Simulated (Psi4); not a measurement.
**CH3Br (bromomethane): HF/3-21G**

Aim: the vertical ionisation energy of CH3Br (bromomethane) at HF/3-21G, from 2 runs. 

The results are computed with Psi4 1.11.

2 further runs of the same task are left out: 2 set aside as unsound or not needed.

**Measured values to compare with.**

From NIST CCCBDB, for the gas: dipole moment 1.81 D.

The runs below are set against these values where they give the same quantity.

## Step 1: The structure to begin with

CH3Br has 5 atoms, charge 0, and is taken as a singlet. SMILES: `CBr`. Geometry: relaxed at PBE0-D4/def2-TZVP.

Bond lengths: C1–Br2 1.933 Å, C1–H3 1.086 Å, C1–H4 1.086 Å, C1–H5 1.086 Å. Angles: Br2–C1–H3 108.0°, Br2–C1–H4 108.0°, Br2–C1–H5 108.0°, H3–C1–H4 110.9°, H3–C1–H5 110.9°, H4–C1–H5 110.9°.

## Step 2: The energy at HF/3-21G

File ch3br.xyz:

```xyz
5
CH3Br
C     -0.106300     0.123600     0.088400
Br     1.001100    -1.164400    -0.833200
H      0.516500     0.973700     0.351300
H     -0.506300    -0.354100     0.978000
H     -0.905000     0.421200    -0.584500
```

File run.py:

```python
import psi4

psi4.set_memory(1600000000)
psi4.set_num_threads(1)
psi4.core.set_output_file('run.log', False)

with open('ch3br.xyz') as f:
    atoms = ''.join(f.readlines()[2:])
m = psi4.geometry('0 1\n' + atoms + 'symmetry c1\nno_reorient\nno_com')

psi4.set_options({
    'basis': '3-21G',
    'puream': True,
    'e_convergence': 1e-09,
    'd_convergence': 1e-08,
    'scf_type': 'pk',
})

result, w = psi4.energy("hf", molecule=m, return_wfn=True)
psi4.oeprop(w, "QUADRUPOLE", "MAYER_INDICES", "MULLIKEN_CHARGES")
print('E =', round(result, 9))
```

On the command line:

```console
$ python run.py
```

run.log:

```text
[...]
  Running in c1 symmetry.
[...]
  Nuclear repulsion =   89.459743213779106
[...]
  Multiplicity = 1
[...]
  Nalpha       = 22
  Nbeta        = 22
[...]
    Number of basis functions: 37
[...]
   @RHF iter   1: -2599.37742192735459   -1.88547e+00   9.76098e-03 ADIIS/DIIS
[...]
   @RHF iter   9: -2599.44219223151595   -2.27374e-12   2.86919e-09 DIIS
[...]
    Orbital Energies [Eh]
    ---------------------
    Doubly Occupied:
       1A   -486.762063     2A    -64.770604     3A    -57.958978
       4A    -57.957065     5A    -57.957065     6A    -11.227342
       7A     -9.763694     8A     -7.345703     9A     -7.334868
      10A     -7.334868    11A     -3.075231    12A     -3.070529
      13A     -3.070529    14A     -3.058434    15A     -3.058434
      16A     -1.061707    17A     -0.889161    18A     -0.611714
      19A     -0.611674    20A     -0.492964    21A     -0.389763
      22A     -0.389759
[...]
  @RHF Final Energy: -2599.44219223151595
   => Energetics <=
    Nuclear Repulsion Energy =             89.4597432137791060
    One-Electron Energy =               -3801.4195735995635914
    Two-Electron Energy =                1112.5176381542689796
    Total Energy =                      -2599.4421922315159463
[...]
 Multipole Moments:
 ------------------------------------------------------------------------------------
     Multipole            Electronic (a.u.)      Nuclear  (a.u.)        Total (a.u.)
 ------------------------------------------------------------------------------------
 L = 1.  Multiply by 2.5417464519 to convert [e a0] to [Debye]
 Dipole X            :        -63.7646941           63.3169746           -0.4477195
 Dipole Y            :         74.1663824          -73.6456507            0.5207317
 Dipole Z            :         53.0710230          -52.6984145            0.3726085
 Magnitude           :                                                    0.7813139
 L = 2.  Multiply by 1.3450342976 to convert [e a0^2] to [Debye ang]
 Quadrupole XX       :       -150.0226455          130.2973618          -19.7252837
 Quadrupole XY       :        145.5548831         -144.9018498            0.6530333
[...]
  Mulliken Charges: (a.u.)
   Center  Symbol    Alpha    Beta     Spin     Total
       1     C     3.41740  3.41740  0.00000 -0.83479
       2    BR    17.47834 17.47834  0.00000  0.04333
       3     H     0.36810  0.36810  0.00000  0.26380
       4     H     0.36809  0.36809  0.00000  0.26381
       5     H     0.36808  0.36808  0.00000  0.26385
   Total alpha = 22.00000, Total beta = 22.00000, Total charge = -0.00000
  Mayer Bond Indices:
[...]
```

On the terminal:

```text
E = -2599.442192232
```

It took 1.8 s on 1 thread of Intel Xeon 6975P-C (Granite Rapids), shared host; peak memory 0.19 GiB.

## Step 3: The doublet cation

File input.inp:

```
memory 1600 mb

molecule molecule1 {
  1 2
  C     -0.106300     0.123600     0.088400
  Br     1.001100    -1.164400    -0.833200
  H      0.516500     0.973700     0.351300
  H     -0.506300    -0.354100     0.978000
  H     -0.905000     0.421200    -0.584500
  units angstrom
  symmetry c1
}

set {
  basis 3-21G
  reference uhf
  puream true
  e_convergence 1e-09
  d_convergence 1e-08
  scf_type pk
  maxiter 100
}

E, wfn = energy('scf', return_wfn=True)
print_variables()
```

On the command line:

```console
$ psi4 -n 1 input.inp input.out
```

input.out:

```text
[...]
  Running in c1 symmetry.
[...]
  Nuclear repulsion =   89.459743213779106
[...]
  Multiplicity = 2
[...]
  Nalpha       = 22
  Nbeta        = 21
[...]
    Number of basis functions: 37
[...]
   @UHF iter   1: -2599.03020228713831   -1.53825e+00   7.93801e-03 ADIIS/DIIS
[...]
   @UHF iter  14: -2599.08917868308981    4.54747e-13   6.09533e-09 DIIS
[...]
   @S^2 Observed:                7.542632498E-01
[...]
    Orbital Energies [Eh]
    ---------------------
    Alpha Occupied:
       1A   -487.142335     2A    -65.148705     3A    -58.341662
       4A    -58.335678     5A    -58.333656     6A    -11.481283
       7A    -10.142979     8A     -7.730876     9A     -7.716908
      10A     -7.706575    11A     -3.454076    12A     -3.452947
      13A     -3.442053    14A     -3.435524    15A     -3.433618
      16A     -1.402857    17A     -1.179318    18A     -0.881390
      19A     -0.864403    20A     -0.797263    21A     -0.766395
      22A     -0.719560
    Alpha Virtual:
      23A     -0.100221    24A      0.074371    25A      0.096720
[...]
  @UHF Final Energy: -2599.08917868308981
   => Energetics <=
    Nuclear Repulsion Energy =             89.4597432137791060
    One-Electron Energy =               -3786.3455551774495689
    Two-Electron Energy =                1097.7966332805808634
    Total Energy =                      -2599.0891786830898127
  UHF NO Occupations:
  HONO-2 :   20  A 1.9998367
  HONO-1 :   21  A 1.9981700
[...]
 Multipole Moments:
 ------------------------------------------------------------------------------------
     Multipole            Electronic (a.u.)      Nuclear  (a.u.)        Total (a.u.)
 ------------------------------------------------------------------------------------
 L = 1.  Multiply by 2.5417464519 to convert [e a0] to [Debye]
 Dipole X            :          4.0560858           -4.6833051           -0.6272193
 Dipole Y            :         -4.7039253            5.4472597            0.7433344
 Dipole Z            :         -3.3498382            3.8978624            0.5480242
 Magnitude           :                                                    1.1163694
[...]
```

Wall time 1.6 s (1 thread of Intel Xeon 6975P-C (Granite Rapids), shared host); peak memory 0.2 GiB.

## Step 4: Summary of results

Level: HF/3-21G.

```
                                          quantity           value
                       singlet CH3Br: total energy  -2599.44219 Eh
                      singlet CH3Br: dipole moment          1.99 D
                        singlet CH3Br: HOMO energy       -10.61 eV
                        singlet CH3Br: LUMO energy         4.78 eV
                      singlet CH3Br: HOMO–LUMO gap        15.38 eV
                      doublet cation: total energy  -2599.08918 Eh
doublet cation: HOMO energy (highest over α and β)       -18.80 eV
 doublet cation: LUMO energy (lowest over α and β)        -8.63 eV
                              doublet cation: ⟨S²⟩           0.754
vertical ionisation energy (to the doublet cation)        9.606 eV
```

In words: Removing an electron at fixed nuclei costs 9.61 eV (927 kJ/mol). −ε(HOMO) before ionisation, 10.61 eV, is 1.00 eV above this ionisation energy. Mulliken charges (singlet CH3Br) run from -0.83 on C1 to +0.26 on H5. At HF/3-21G: Experiment gives 1.81 D for the dipole moment (NIST CCCBDB), so the computed value is 0.18 D (10 %) too high.
